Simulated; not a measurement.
**Al2O3: a O vacancy**

What does a O vacancy do to the electrons of Al2O3 (R-3 host)? The defect is relaxed in a supercell and its densities are compared with the perfect crystal's.

Computed with an electronic-structure code (DFT PBE, scalar-relativistic, plane waves, PAW, unless a step's input says otherwise).

### Step 1. The system as given

The structure is trigonal, space group R-3 (No. 148). Conventional cell: a = 4.798 Å, b = 4.798 Å, c = 13.388 Å, α = 90.00°, β = 90.00°, γ = 120.00°. Al (site symmetry -3) is surrounded by 6 O at 1.91 Å. Al (site symmetry -3) is surrounded by 6 O at 1.92 Å. Al (site symmetry 3) is surrounded by 6 O at 1.83 to 2.00 Å. Around O (site symmetry 1) lie 4 Al at 1.83 to 2.00 Å.

Coordinates:

```
Al O
1.0
    -4.79760   -2.76990    4.46271
     4.79760   -2.76990    4.46271
     0.00000    5.53979    4.46271
Al O
16 24
Direct
  0.00000 0.00000 0.00000
  0.50000 0.50000 0.00000
  0.50000 0.00000 0.50000
  0.00000 0.50000 0.50000
  0.50000 0.50000 0.50000
  0.00000 0.00000 0.50000
  0.00000 0.50000 0.00000
  0.50000 0.00000 0.00000
  0.69320 0.69320 0.69320
  0.19320 0.19320 0.69320
  0.19320 0.69320 0.19320
  0.69320 0.19320 0.19320
  0.30680 0.30680 0.30680
  0.80680 0.80680 0.30680
  0.80680 0.30680 0.80680
  0.30680 0.80680 0.80680
  0.41417 0.55820 0.25200
  0.91417 0.05820 0.25200
  0.91417 0.55820 0.75201
  0.41417 0.05820 0.75201
  0.44180 0.74799 0.58583
  0.94180 0.24799 0.58583
  0.94180 0.74799 0.08583
  0.44180 0.24799 0.08583
  0.74799 0.58583 0.44180
  0.24799 0.08583 0.44180
  0.24799 0.58583 0.94180
  0.74799 0.08583 0.94180
  0.25200 0.41417 0.55820
  0.75201 0.91417 0.55820
  0.75201 0.41417 0.05820
  0.25200 0.91417 0.05820
  0.55820 0.25200 0.41417
  0.05820 0.75201 0.41417
  0.05820 0.25200 0.91417
  0.55820 0.75201 0.91417
  0.58583 0.44180 0.74799
  0.08583 0.94180 0.74799
  0.08583 0.44180 0.24799
  0.58583 0.94180 0.24799
```

The runs take a perfect supercell of 40 atoms; the defect goes to fractional position (0.414, 0.558, 0.252).

### Step 2. The perfect supercell

Contents of input.yaml:

```yaml
crystal:
  lattice:
    - [-4.7976, -2.769896, 4.462709]
    - [4.7976, -2.769896, 4.462709]
    - [0.0, 5.539791, 4.462709]
  atoms:
    - { symbol: Al, position: [0.0, 0.0, 0.0] }
    - { symbol: Al, position: [0.5, 0.5, 0.0] }
    - { symbol: Al, position: [0.5, 0.0, 0.5] }
    - { symbol: Al, position: [0.0, 0.5, 0.5] }
    - { symbol: Al, position: [0.5, 0.5, 0.5] }
    - { symbol: Al, position: [0.0, 0.0, 0.5] }
    - { symbol: Al, position: [0.0, 0.5, 0.0] }
    - { symbol: Al, position: [0.5, 0.0, 0.0] }
    - { symbol: Al, position: [0.693198, 0.693198, 0.693198] }
    - { symbol: Al, position: [0.193198, 0.193198, 0.693198] }
    - { symbol: Al, position: [0.193198, 0.693198, 0.193198] }
    - { symbol: Al, position: [0.693198, 0.193198, 0.193198] }
    - { symbol: Al, position: [0.306802, 0.306802, 0.306802] }
    - { symbol: Al, position: [0.806802, 0.806802, 0.306802] }
    - { symbol: Al, position: [0.806802, 0.306802, 0.806802] }
    - { symbol: Al, position: [0.306802, 0.806802, 0.806802] }
    - { symbol: O, position: [0.414167, 0.5582, 0.252005] }
    - { symbol: O, position: [0.914167, 0.0582, 0.252005] }
    - { symbol: O, position: [0.914167, 0.5582, 0.752005] }
    - { symbol: O, position: [0.414167, 0.0582, 0.752005] }
    - { symbol: O, position: [0.4418, 0.747995, 0.585833] }
    - { symbol: O, position: [0.9418, 0.247995, 0.585833] }
    - { symbol: O, position: [0.9418, 0.747995, 0.085833] }
    - { symbol: O, position: [0.4418, 0.247995, 0.085833] }
    - { symbol: O, position: [0.747995, 0.585833, 0.4418] }
    - { symbol: O, position: [0.247995, 0.085833, 0.4418] }
    - { symbol: O, position: [0.247995, 0.585833, 0.9418] }
    - { symbol: O, position: [0.747995, 0.085833, 0.9418] }
    - { symbol: O, position: [0.252005, 0.414167, 0.5582] }
    - { symbol: O, position: [0.752005, 0.914167, 0.5582] }
    - { symbol: O, position: [0.752005, 0.414167, 0.0582] }
    - { symbol: O, position: [0.252005, 0.914167, 0.0582] }
    - { symbol: O, position: [0.5582, 0.252005, 0.414167] }
    - { symbol: O, position: [0.0582, 0.752005, 0.414167] }
    - { symbol: O, position: [0.0582, 0.252005, 0.914167] }
    - { symbol: O, position: [0.5582, 0.752005, 0.914167] }
    - { symbol: O, position: [0.585833, 0.4418, 0.747995] }
    - { symbol: O, position: [0.085833, 0.9418, 0.747995] }
    - { symbol: O, position: [0.085833, 0.4418, 0.247995] }
    - { symbol: O, position: [0.585833, 0.9418, 0.247995] }
basis:
  ecutwfc: 420
  fft_grid_basis: typed
kpoints:
  mp_grid: { grid: [3, 3, 3] }
hamiltonian:
  xc: pbe
  pseudopotentials: { kind: paw }
scf:
  occupations: { method: gaussian, width: 0.05 }
output:
  forces: true
  stress: false
  eigenvalues: true
  bader: false
  write_density: true
  volumetric_format: npy
```

Launch:

```
$ dft run input.yaml --threads 4 --pin off --max-ram 10240MiB --backend cpu --events-out ev --progress --plain --runs-dir out
```

What it wrote, cut to the lines that bear on the results:

```text
Warning: RAYON_NUM_THREADS=4 ignored (pool sized by the plan → 4); use --threads N
[...]
Pseudopotentials: kind: paw
Pseudopotential: Al, paw, valence charge 3, recommended cutoff 420 eV (normal), Al.paw
Pseudopotential: O, paw, valence charge 6, recommended cutoff 420 eV (normal), O.paw
Functional definition: PBE
[...]
Crystal: 40 atoms, lattice volume = 355.826 Å³
Basis set: ecut = 420 eV, 6945 PW (Γ), exchange–correlation on 96×96×96 points (8 copies of the dense FFT grid, shifted against one another)
Bands: 136, of which v1, the nominal top of the filled ones, is band 96 counted from 1 (95 counted from 0)
Symmetry: 24 space group operations
Space group: R-3 (ITA 148), of the structure as read, at distance tolerance 7.1e-5 Å
[...]
SCF iter   7: F=-22275.565553 eV  HF=-22275.565553 eV  |F-HF|=5.11e-9  |Δ(HF+E_count)|=   1.85e-7  Δρ=9.86e-7  dr2=2.72e-9  ethr=5.21e-11  ⟨swp⟩=11.8  Hψ=2866  notcnv=0
[...]
SCF converged after 7 iterations
Free energy (F): -22275.565553 eV
[...]
E sigma→0 (E₀):  -22275.565553 eV
Fermi energy:    10.008799 eV
[...]
--- Forces (eV/Å), atoms counted from 1 ---
  atom   1  Al    -0.00000000     0.00000000    -0.00000000
  atom   2  Al     0.00000000    -0.00000000    -0.00000000
  atom   3  Al    -0.00000000     0.00000000     0.00000000
  atom   4  Al    -0.00000000    -0.00000000     0.00000000
  atom   5  Al    -0.00000000    -0.00000000     0.00000000
  atom   6  Al    -0.00000000    -0.00000000    -0.00000000
  atom   7  Al     0.00000000     0.00000000    -0.00000000
  atom   8  Al     0.00000000     0.00000000     0.00000000
[...]
--- Band table (eV; the first three rows and the last of 6) ---
[...]
```

Run time: 6.1 s. Hardware: 4 threads of Arm Neoverse V1, shared host; peak memory 1.3 GiB.

(Part 1 of 3 ends here.)
